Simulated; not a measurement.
# AlGaHO (quartet): correlated methods under varied settings at a displaced geometry (v1)

What do other methods and options give for AlGaHO (quartet) at this geometry, and how long do they take?

Computed with an electronic-structure code, Gaussian basis. Level: the settings change from run to run.

29 further runs of the same task are left out: 15 that didn't finish, 14 set aside as unsound or not needed.

## 1. The geometry

The geometry is a PBE0/def2-TZVP stationary point (not a proven minimum) with its atoms shifted at random (size 0.040 Å). No spin-orbit coupling is included. The filled d shell of Ga may be among the frozen orbitals whatever the setting's name suggests; the logs give the count.

4 atoms, charge 0, spin multiplicity 4.

Atoms are counted from 1 here; the program's logs count them from 0.

Bond lengths: Al1–Ga2 2.285 Å, Ga2–O3 1.683 Å, O3–H4 0.985 Å. Angles: Al1–Ga2–O3 177.1°, Ga2–O3–H4 170.5°.

Geometry (Å):

```xyz
4
charge 0, multiplicity 4
Al    0.00234   -0.00185   -2.79868
Ga    0.00150   -0.01799   -0.51353
O     0.04947    0.04132    1.16725
H    -0.05331   -0.02149    2.14496
```

## 2. CCSD on UHF/cc-pVDZ

Contents of in.yaml:

```yaml
crystal:
  periodic: [false, false, false]
  atoms:
    - {symbol: Al, position_ang: [0.002337, -0.001845, -2.798679]}
    - {symbol: Ga, position_ang: [0.001504, -0.017987, -0.513532]}
    - {symbol: O, position_ang: [0.049468, 0.041323, 1.167255]}
    - {symbol: H, position_ang: [-0.053309, -0.021491, 2.144957]}
basis:
  gaussian: {orbitals: cc-pVDZ}
magnetization: {spin_polarized: true, initial_magnetization: 3}
correlation: {method: ccsd, electrons: valence}
```

Started as:

```bash
dft run in.yaml --threads 1 --pin off --events-out ev --progress --plain --max-ram 2393MiB
```

What it wrote (excerpt; [...] marks lines left out):

```text
Functional definition: HF
  name "HF"
  cite "Fock, Z. Phys. 61, 126 (1930) doi:10.1007/BF01340294"
  parent pbe
[...]
679 factors; integrals over basis functions are off by at most 1.3e-3 eV
[...]
mean field -60968.10353992 eV, -2240.5364794273 hartree, gradient 2.5e-6 eV, S^2 3.756252; 3 other end points of the search recorded, 0 dependent functions left out
determinant -60968.10353992 eV, -2240.5364794273 hartree, with singles and doubles -60976.35037317 eV, -2240.8395449593 hartree
determinant -60965.39081738 eV, -2240.4367887126 hartree, with singles and doubles -60973.36230175 eV, -2240.7297353598 hartree
15 core orbitals not correlated: weight in the atoms' cores, before any rotation towards them, 1.000 or more for the frozen orbitals, at most 0.000 for the correlated occupied ones
reference -60968.10353992 eV, -2240.5364794273 hartree; 13, 10 occupied and 36, 39 virtual orbitals, 679 factors
second order -7.71639780 eV of doubles, -0.00000000 eV of singles
cycle   1  -8.24766968 eV  change   -8.4e-4 eV  update   2.3e-3
[...]
cycle   7  -8.24847543 eV  change   -3.9e-6 eV  update   1.5e-5
Total energy: -60976.35201535 eV, -2240.8396053083 hartree
```

It took 28 s on 1 thread of Intel Xeon at 2.50GHz, shared host.

From the report: ⟨S²⟩ of the determinant 3.756 (pure quartet: 3.75); correlation -8.2485 eV; T1 0.020; largest double amplitude 0.06.

## 3. MP2 on UHF/cc-pVDZ

in.yaml, as its differences from that of step 2:

```diff
@@ -10,2 +10,3 @@
 magnetization: {spin_polarized: true, initial_magnetization: 3}
-correlation: {method: ccsd, electrons: valence}
+correlation: {method: mp2, electrons: outside_noble_gas}
+scf: {lower_state_search: off}
```

Same command.

What it wrote (excerpt; [...] marks lines left out):

```text
Functional definition: HF
  name "HF"
  cite "Fock, Z. Phys. 61, 126 (1930) doi:10.1007/BF01340294"
  parent pbe
[...]
679 factors; integrals over basis functions are off by at most 1.3e-3 eV
[...]
mean field -60968.10353992 eV, -2240.5364794273 hartree, gradient 2.5e-6 eV, S^2 3.756252; 0 other end points of the search recorded, 0 dependent functions left out
20 core orbitals not correlated, not the lowest: weight in the atoms' cores, before any rotation towards them, 0.705 or more for the frozen orbitals, at most 0.286 for the correlated occupied ones
reference -60968.10353992 eV, -2240.5364794273 hartree; 8, 5 occupied and 36, 39 virtual orbitals, 679 factors
second order -7.18655418 eV of doubles, -0.00000000 eV of singles
Total energy: -60975.29009411 eV, -2240.8005804224 hartree
Checks for a lower state left out: stability, starts, cluster_reference, orbital_swaps, neighbouring_geometries, increment
```

It took 2.9 s on 1 thread of Intel Xeon at 2.50GHz, shared host.

From the report: ⟨S²⟩ of the determinant 3.756 (pure quartet: 3.75).

## 4. CCSD on UHF/STO-3G

in.yaml, as its differences from that of step 3:

```diff
@@ -8,5 +8,5 @@
 basis:
-  gaussian: {orbitals: cc-pVDZ}
+  gaussian: {orbitals: STO-3G}
 magnetization: {spin_polarized: true, initial_magnetization: 3}
-correlation: {method: mp2, electrons: outside_noble_gas}
-scf: {lower_state_search: off}
+correlation: {method: ccsd, electrons: valence}
+scf: {omitted_lower_state_checks: [cluster_reference]}
```

The command is unchanged.

What it wrote (excerpt; [...] marks lines left out):

```text
Functional definition: HF
  name "HF"
  cite "Fock, Z. Phys. 61, 126 (1930) doi:10.1007/BF01340294"
  parent pbe
[...]
351 factors; integrals over basis functions are off by at most 9.2e-5 eV
[...]
mean field -60255.55864867 eV, -2214.3509376541 hartree, gradient 6.6e-12 eV, S^2 3.798946; 12 other end points of the search recorded, 0 dependent functions left out
15 core orbitals not correlated: weight in the atoms' cores, before any rotation towards them, 0.999 or more for the frozen orbitals, at most 0.001 for the correlated occupied ones
reference -60255.55864867 eV, -2214.3509376541 hartree; 13, 10 occupied and 5, 8 virtual orbitals, 351 factors
second order -2.10728597 eV of doubles, -0.00000000 eV of singles
cycle   1  -2.45916715 eV  change   -3.5e-1 eV  update   1.1e-1
[...]
cycle  16  -2.88516956 eV  change    1.1e-6 eV  update   2.6e-5
Total energy: -60258.44381824 eV, -2214.4569656800 hartree
Checks for a lower state left out: cluster_reference
```

Run time: 59 s. Hardware: 1 thread of Intel Xeon at 2.50GHz, shared host.

From the report: ⟨S²⟩ of the determinant 3.799 (pure quartet: 3.75); correlation -2.8852 eV; T1 0.026; largest double amplitude 0.08.

## 5. CCSD on ROHF/cc-pVDZ

Contents of in.yaml:

```yaml
crystal:
  periodic: [false, false, false]
  atoms:
    - {symbol: Al, position_ang: [0.002337, -0.001845, -2.798679]}
    - {symbol: Ga, position_ang: [0.001504, -0.017987, -0.513532]}
    - {symbol: O, position_ang: [0.049468, 0.041323, 1.167255]}
    - {symbol: H, position_ang: [-0.053309, -0.021491, 2.144957]}
basis:
  gaussian: {orbitals: cc-pVDZ}
magnetization: {spin_polarized: false, initial_magnetization: 3}
correlation: {method: ccsd, electrons: outside_noble_gas}
scf: {lower_state_search: full}
output: {forces: true}
```

The command is unchanged.

What it wrote (excerpt; [...] marks lines left out):

```text
Functional definition: HF
  name "HF"
  cite "Fock, Z. Phys. 61, 126 (1930) doi:10.1007/BF01340294"
  parent pbe
[...]
679 factors; integrals over basis functions are off by at most 1.3e-3 eV
[...]
mean field -60968.06797643 eV, -2240.5351724931 hartree, gradient 2.8e-6 eV, S^2 3.750000; 8 other end points of the search recorded, 0 dependent functions left out
[...]
determinant -60968.06797643 eV, -2240.5351724931 hartree, with singles and doubles -60975.81706326 eV, -2240.8199461816 hartree
determinant -60965.26187346 eV, -2240.4320501110 hartree, with singles and doubles -60972.81614694 eV, -2240.7096645410 hartree
20 core orbitals not correlated, not the lowest: weight in the atoms' cores, before any rotation towards them, 0.714 or more for the frozen orbitals, at most 0.277 for the correlated occupied ones
reference -60968.06797643 eV, -2240.5351724931 hartree; 8, 5 occupied and 36, 39 virtual orbitals, 679 factors
second order -7.20759179 eV of doubles, -0.01815359 eV of singles
cycle   1  -7.74996733 eV  change   -8.8e-4 eV  update   2.2e-3
[...]
cycle  10  -7.75042190 eV  change   -4.8e-7 eV  update   7.6e-7
[...]
Total energy: -60975.81839833 eV, -2240.8199952445 hartree
Atom 0 at     0.002337    -0.001845    -2.798679 Å, force    -0.004753    -0.008853    -0.815668 eV/Å
Atom 1 at     0.001504    -0.017987    -0.513532 Å, force    -0.123883    -0.106742    -1.495248 eV/Å
Atom 2 at     0.049468     0.041323     1.167255 Å, force     0.061123     0.093946     4.090663 eV/Å
Atom 3 at    -0.053309    -0.021491     2.144957 Å, force     0.067513     0.021650    -1.779747 eV/Å
Dipole moment:    -0.048939    -0.036157     0.447541 e Å
```

It took 44 s on 1 thread of Intel Xeon at 2.50GHz, shared host.

From the report: correlation -7.7504 eV; T1 0.027; largest double amplitude 0.06.

## 6. CCSD on ROHF/cc-pVDZ

in.yaml, as its differences from that of step 5:

```diff
@@ -8,6 +8,7 @@
 basis:
-  gaussian: {orbitals: cc-pVDZ}
+  gaussian: {orbitals: cc-pVDZ, fitting: {mean_field: def2-universal-jkfit}}
 magnetization: {spin_polarized: false, initial_magnetization: 3}
-correlation: {method: ccsd, electrons: outside_noble_gas}
-scf: {lower_state_search: full}
+hamiltonian: {pseudopotentials: {relativity: scalar}}
+correlation: {method: ccsd, electrons: outside_noble_gas, diis_vectors: 1}
+accuracy: high
 output: {forces: true}
```

Launched as before.

What it wrote (excerpt; [...] marks lines left out):

```text
Functional definition: HF
  name "HF"
  cite "Fock, Z. Phys. 61, 126 (1930) doi:10.1007/BF01340294"
  parent pbe
[...]
489 factors; integrals over basis functions are off by at most 2.0e-1 eV
[...]
mean field -61389.29322437 eV, -2256.0149148382 hartree, gradient 2.0e-8 eV, S^2 3.750000; 4 other end points of the search recorded, 0 dependent functions left out
[...]
determinant -61389.29322437 eV, -2256.0149148382 hartree, with singles and doubles -61397.04515975 eV, -2256.2997932088 hartree
determinant -61386.49320830 eV, -2255.9120161454 hartree, with singles and doubles -61394.05315357 eV, -2256.1898390097 hartree
determinant -61386.42991053 eV, -2255.9096899953 hartree, with singles and doubles -61393.99026797 eV, -2256.1875280067 hartree
20 core orbitals not correlated, not the lowest: weight in the atoms' cores, before any rotation towards them, 0.733 or more for the frozen orbitals, at most 0.257 for the correlated occupied ones
reference -61389.29322437 eV, -2256.0149148382 hartree; 8, 5 occupied and 36, 39 virtual orbitals, 489 factors
second order -7.21183401 eV of doubles, -0.01803079 eV of singles
cycle   1  -7.75288398 eV  change   -9.5e-4 eV  update   2.3e-3
[...]
cycle  45  -7.75337222 eV  change  -1.1e-10 eV  update  5.9e-10
[...]
Total energy: -61397.04659659 eV, -2256.2998460118 hartree
Relativity: scalar
Atom 0 at     0.002337    -0.001845    -2.798679 Å, force    -0.005199    -0.010826    -0.677160 eV/Å
Atom 1 at     0.001504    -0.017987    -0.513532 Å, force    -0.122379    -0.100616    -1.453128 eV/Å
Atom 2 at     0.049468     0.041323     1.167255 Å, force     0.068122     0.095990     3.909178 eV/Å
Atom 3 at    -0.053309    -0.021491     2.144957 Å, force     0.059456     0.015452    -1.778890 eV/Å
Dipole moment:    -0.049024    -0.036079     0.433196 e Å
```

It took 40 s on 1 thread of Intel Xeon at 2.50GHz, shared host.

From the report: correlation -7.7534 eV; T1 0.027; largest double amplitude 0.06.

## 7. CCSD(T)/cc-pVDZ

Contents of in.yaml:

```yaml
crystal:
  periodic: [false, false, false]
  atoms:
    - {symbol: Al, position_ang: [0.002337, -0.001845, -2.798679]}
    - {symbol: Ga, position_ang: [0.001504, -0.017987, -0.513532]}
    - {symbol: O, position_ang: [0.049468, 0.041323, 1.167255]}
    - {symbol: H, position_ang: [-0.053309, -0.021491, 2.144957]}
basis:
  gaussian: {orbitals: cc-pVDZ}
magnetization: {spin_polarized: false, initial_magnetization: 3}
hamiltonian: {xc: {name: PBE0}}
correlation: {method: ccsd_t, electrons: outside_noble_gas, diis_vectors: 1}
accuracy: high
output: {forces: true}
```

Launched as before.

What it wrote (excerpt; [...] marks lines left out):

```text
Functional definition: PBE0
  name "PBE0"
  cite "Adamo & Barone, J. Chem. Phys. 110, 6158 (1999) doi:10.1063/1.478522"
  cite "Perdew, Burke & Ernzerhof, Phys. Rev. Lett. 77, 3865 (1996) doi:10.1103/PhysRevLett.77.3865"
  parent pbe
[...]
1261 factors; integrals over basis functions are off by at most 4.4e-9 eV
[...]
mean field -61023.04256759 eV, -2242.5554514550 hartree, gradient 4.5e-8 eV, S^2 3.750000; 1 other end points of the search recorded, 0 dependent functions left out
20 core orbitals not correlated, not the lowest: weight in the atoms' cores, before any rotation towards them, 0.701 or more for the frozen orbitals, at most 0.288 for the correlated occupied ones
reference -60967.50096751 eV, -2240.5143352994 hartree; 8, 5 occupied and 36, 39 virtual orbitals, 1261 factors
second order -7.64841620 eV of doubles, -0.27245637 eV of singles
cycle   1  -7.76032803 eV  change    1.5e-1 eV  update   1.0e-1
[...]
cycle  46  -8.07515112 eV  change   9.7e-10 eV  update   1.4e-9
perturbative correction -0.26350962 eV, -0.0096838001 hartree
[...]
Total energy: -60975.83962825 eV, -2240.8207754297 hartree
Atom 0 at     0.002337    -0.001845    -2.798679 Å, force    -0.003586    -0.006959    -0.900828 eV/Å
Atom 1 at     0.001504    -0.017987    -0.513532 Å, force    -0.132546    -0.116957    -1.554169 eV/Å
Atom 2 at     0.049468     0.041323     1.167255 Å, force     0.081668     0.110852     4.140699 eV/Å
Atom 3 at    -0.053309    -0.021491     2.144957 Å, force     0.054464     0.013064    -1.685702 eV/Å
Dipole moment:    -0.047718    -0.034823     0.455792 e Å
```

Wall time 94 s (1 thread of Intel Xeon at 2.50GHz, shared host); peak memory 0.37 GiB.

From the report: correlation -8.3387 eV; T1 0.016; largest double amplitude 0.06. The orbitals are Kohn-Sham ones, so correlation energy and T1 don't compare with those on Hartree-Fock orbitals.

## 8. The runs in one table

Where basis and cores are those of an earlier UCCSDT(Q)/cc-pVDZ run (-60976.1064 eV), and the state is the same kind, the miss against it is given.

```csv
level,correlated,functions,energy (eV),from UCCSDT(Q) (meV),time
CCSD on UHF/cc-pVDZ,valence,64,-60976.3520,,28 s
MP2 on UHF/cc-pVDZ,outside noble gas,64,-60975.2901,816.3,2.9 s
CCSD on UHF/STO-3G,valence,33,-60258.4438,,59 s
CCSD on ROHF/cc-pVDZ,outside noble gas,64,-60975.8184,288.0,44 s
CCSD on ROHF/cc-pVDZ (relativity set),outside noble gas,64,-61397.0466,,40 s
CCSD(T)/cc-pVDZ (on PBE0 orbitals),outside noble gas,64,-60975.8396,266.7,94 s
```

## 9. Results

| quantity | value |
| --- | --- |
| runs | 6 |
| quickest | MP2 on UHF/cc-pVDZ, 2.9 s |
| slowest | CCSD(T)/cc-pVDZ (on PBE0 orbitals), 94 s |

In words: Total energies in different bases, with other cores or another treatment of relativity can't be set against each other. CCSD(T)/cc-pVDZ (on PBE0 orbitals) took 32 times as long as MP2 on UHF/cc-pVDZ; the jobs differ in more than the method. Among the correlated runs with a miss given, it spans +267 to +816 meV. Cores frozen from Kohn-Sham orbitals shift the total energy.
